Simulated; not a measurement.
**CH3Ge (doublet): inputs that go wrong at twist about Ge1–C2 = 76.0°**

3 inputs are run for CH3Ge (doublet) as typed; the log has to tell whether the result can be used and what must change.

Computed with an electronic-structure code, Gaussian basis. Level: the settings change from run to run.

16 further runs of the same task are left out: 1 for a mislabelled method, 14 that didn't finish, 1 set aside as unsound or not needed.

## (1) What is computed

The geometry derives from a PBE0/def2-TZVP stationary point (not a proven minimum). One half is turned about the bond named; the halves are rigid. No spin-orbit coupling is included. 

5 atoms, charge 0, spin multiplicity 2.

Atoms are counted from 1 here; the program's logs count them from 0.

Bond lengths: Ge1–C2 1.750 Å, Ge1–H3 1.529 Å, Ge1–H4 1.522 Å, C2–H5 1.077 Å. Angles: C2–Ge1–H3 123.1°, C2–Ge1–H4 120.6°, H3–Ge1–H4 116.3°, Ge1–C2–H5 152.0°.

Coordinates:

```xyz
5
CH3Ge
Ge   -0.0056    0.0136    0.2520
C    -0.0056   -0.0883   -1.4955
H    -0.0056    1.3407    1.0107
H    -0.0056   -1.2486    1.1021
H     0.4843   -0.0217   -2.4526
```

## (2) Try 1

The input, in.yaml:

```yaml
crystal:
  periodic: [false, false, false]
  atoms:
    - {symbol: Ge, position_ang: [-0.005633, 0.013620, 0.251989]}
    - {symbol: C, position_ang: [-0.005633, -0.088276, -1.495498]}
    - {symbol: H, position_ang: [-0.005633, 1.340674, 1.010749]}
    - {symbol: H, position_ang: [-0.005633, -1.248638, 1.102082]}
    - {symbol: H, position_ang: [0.484324, -0.021719, -2.452631]}
basis:
  gaussian: {orbitals: "6-31G*"}
magnetization: {spin_polarized: false, initial_magnetization: 1}
correlation: {method: sc_nevpt2, electrons: outside_noble_gas, active_space: {window: {electrons: 5, orbitals: 3}}}
accuracy: high
scf: {lower_state_search: full}
output: {forces: true}
```

Started as:

```console
$ dft run in.yaml --threads 1 --pin off --events-out ev --progress --plain --max-ram 2393MiB
```

The program printed:

```text
Functional definition: HF
  name "HF"
  cite "Fock, Z. Phys. 61, 126 (1930) doi:10.1007/BF01340294"
  parent pbe
  exchange = exact_x
  correlation = 0
1080 factors; integrals over basis functions are off by at most 4.2e-9 eV
mean field evaluation 1: about -57537.7181 eV, gradient 2.0e1 eV
mean field evaluation 2: about -57537.7434 eV, gradient 2.0e1 eV
mean field evaluation 4: about -57539.3659 eV, gradient 2.9e0 eV
mean field evaluation 8: about -57539.4093 eV, gradient 3.5e-1 eV
mean field evaluation 16: about -57539.4109 eV, gradient 1.5e-7 eV
mean field evaluation 32: about -57537.3885 eV, gradient 1.6e1 eV
mean field evaluation 64: about -57539.4109 eV, gradient 1.0e-7 eV
mean field evaluation 96: about -57539.4109 eV, gradient 7.0e-8 eV
mean field -57539.41091768 eV, -2114.5343496114 hartree, gradient 1.2e-8 eV, S^2 0.750000; 7 other end points of the search recorded, 0 dependent functions left out
reference -57539.41091768 eV, -2114.5343496114 hartree; 21, 20 occupied and 35, 36 virtual orbitals, 1080 factors
state -57539.41091768 eV, -2114.5343496114 hartree
state -57539.41091768 eV, -2114.5343496114 hartree; corrected -57544.44184361 eV, -2114.7192327290 hartree
WARN: 2 active orbitals are nearly empty or full. The corrections depend on them more than the energy does, and are more stable in an active space without them
the calculation of the forces begins
Error: an active orbital is full or empty, and SC-NEVPT2 has no forces then: leave it out of the active space
```

Run time: 6 s. Hardware: 1 thread of Arm Neoverse V1, shared host.

What is wrong: The run stopped with an error. It says: «an active orbital is full or empty, and SC-NEVPT2 has no forces then: leave it out of the active space». Cure: drop the forces, or choose an active space whose orbitals are all partly filled.

## (3) Try 2

The input, in.yaml:

```yaml
crystal:
  periodic: [false, false, false]
  atoms:
    - {symbol: Ge, position_ang: [-0.005633, 0.013620, 0.251989]}
    - {symbol: C, position_ang: [-0.005633, -0.088276, -1.495498]}
    - {symbol: H, position_ang: [-0.005633, 1.340674, 1.010749]}
    - {symbol: H, position_ang: [-0.005633, -1.248638, 1.102082]}
    - {symbol: H, position_ang: [0.484324, -0.021719, -2.452631]}
basis:
  gaussian: {orbitals: def2-mTZVP}
magnetization: {spin_polarized: false, initial_magnetization: 1}
correlation: {method: sc_nevpt2, electrons: outside_noble_gas}
```

The command is unchanged.

The program printed:

```text
Error: this correlation method needs an active space: name one as the reference
```

It took 0.03 s on 1 thread of Arm Neoverse V1, shared host.

**Diagnosis.** The run was refused. This method needs an active space and has none. Fix: add an active_space block.

## (4) Try 3

The input, in.yaml:

```yaml
crystal:
  periodic: [false, false, false]
  atoms:
    - {symbol: Ge, position_ang: [-0.005633, 0.013620, 0.251989]}
    - {symbol: C, position_ang: [-0.005633, -0.088276, -1.495498]}
    - {symbol: H, position_ang: [-0.005633, 1.340674, 1.010749]}
    - {symbol: H, position_ang: [-0.005633, -1.248638, 1.102082]}
    - {symbol: H, position_ang: [0.484324, -0.021719, -2.452631]}
basis:
  gaussian: {orbitals: cc-pVDZ}
magnetization: {spin_polarized: false, initial_magnetization: 1}
correlation: {method: sc_nevpt2, electrons: valence, active_space: {window: {electrons: 4, orbitals: 3}}}
scf: {lower_state_search: off}
```

The command is unchanged.

The program printed:

```text
Functional definition: HF
  name "HF"
  cite "Fock, Z. Phys. 61, 126 (1930) doi:10.1007/BF01340294"
  parent pbe
  exchange = exact_x
  correlation = 0
these checks for a lower state are left out or cut short: stability, starts, cluster_reference, orbital_swaps, neighbouring_geometries, increment
590 factors; integrals over basis functions are off by at most 1.0e-3 eV
mean field evaluation 1: about -57544.7033 eV, gradient 2.1e1 eV
mean field evaluation 2: about -57544.7052 eV, gradient 2.1e1 eV
mean field evaluation 4: about -57546.5812 eV, gradient 2.8e0 eV
mean field evaluation 8: about -57546.6319 eV, gradient 2.2e-3 eV
mean field -57546.63188033 eV, -2114.7997150942 hartree, gradient 7.0e-6 eV, S^2 0.750000; 0 other end points of the search recorded, 0 dependent functions left out
reference -57546.63188033 eV, -2114.7997150942 hartree; 21, 20 occupied and 35, 36 virtual orbitals, 590 factors
Error: 4 electrons in 3 orbitals form no window around the highest filled level of the reference
```

Run time: 0.6 s. Hardware: 1 thread of Arm Neoverse V1, shared host.

What is wrong: The run stopped with an error. The active window can't be built from these electrons and orbitals. Fix: choose counts that fit the spin, the electrons and the basis.

## (5) Summary

| try | level | ended | cause | time |
| --- | --- | --- | --- | --- |
| 1 | NEVPT2(5,3)/6-31G* | stopped by an error | an active orbital is full or empty, and SC-NEVPT2 has no forces then: leave it out of the active space | 6 s |
| 2 | 'sc_nevpt2'/def2-mTZVP | refused | this method needs an active space and has none | 0.03 s |
| 3 | NEVPT2(4,3)/cc-pVDZ | stopped by an error | the active window can't be built from these electrons and orbitals | 0.6 s |

2 stopped by an error, 1 refused.
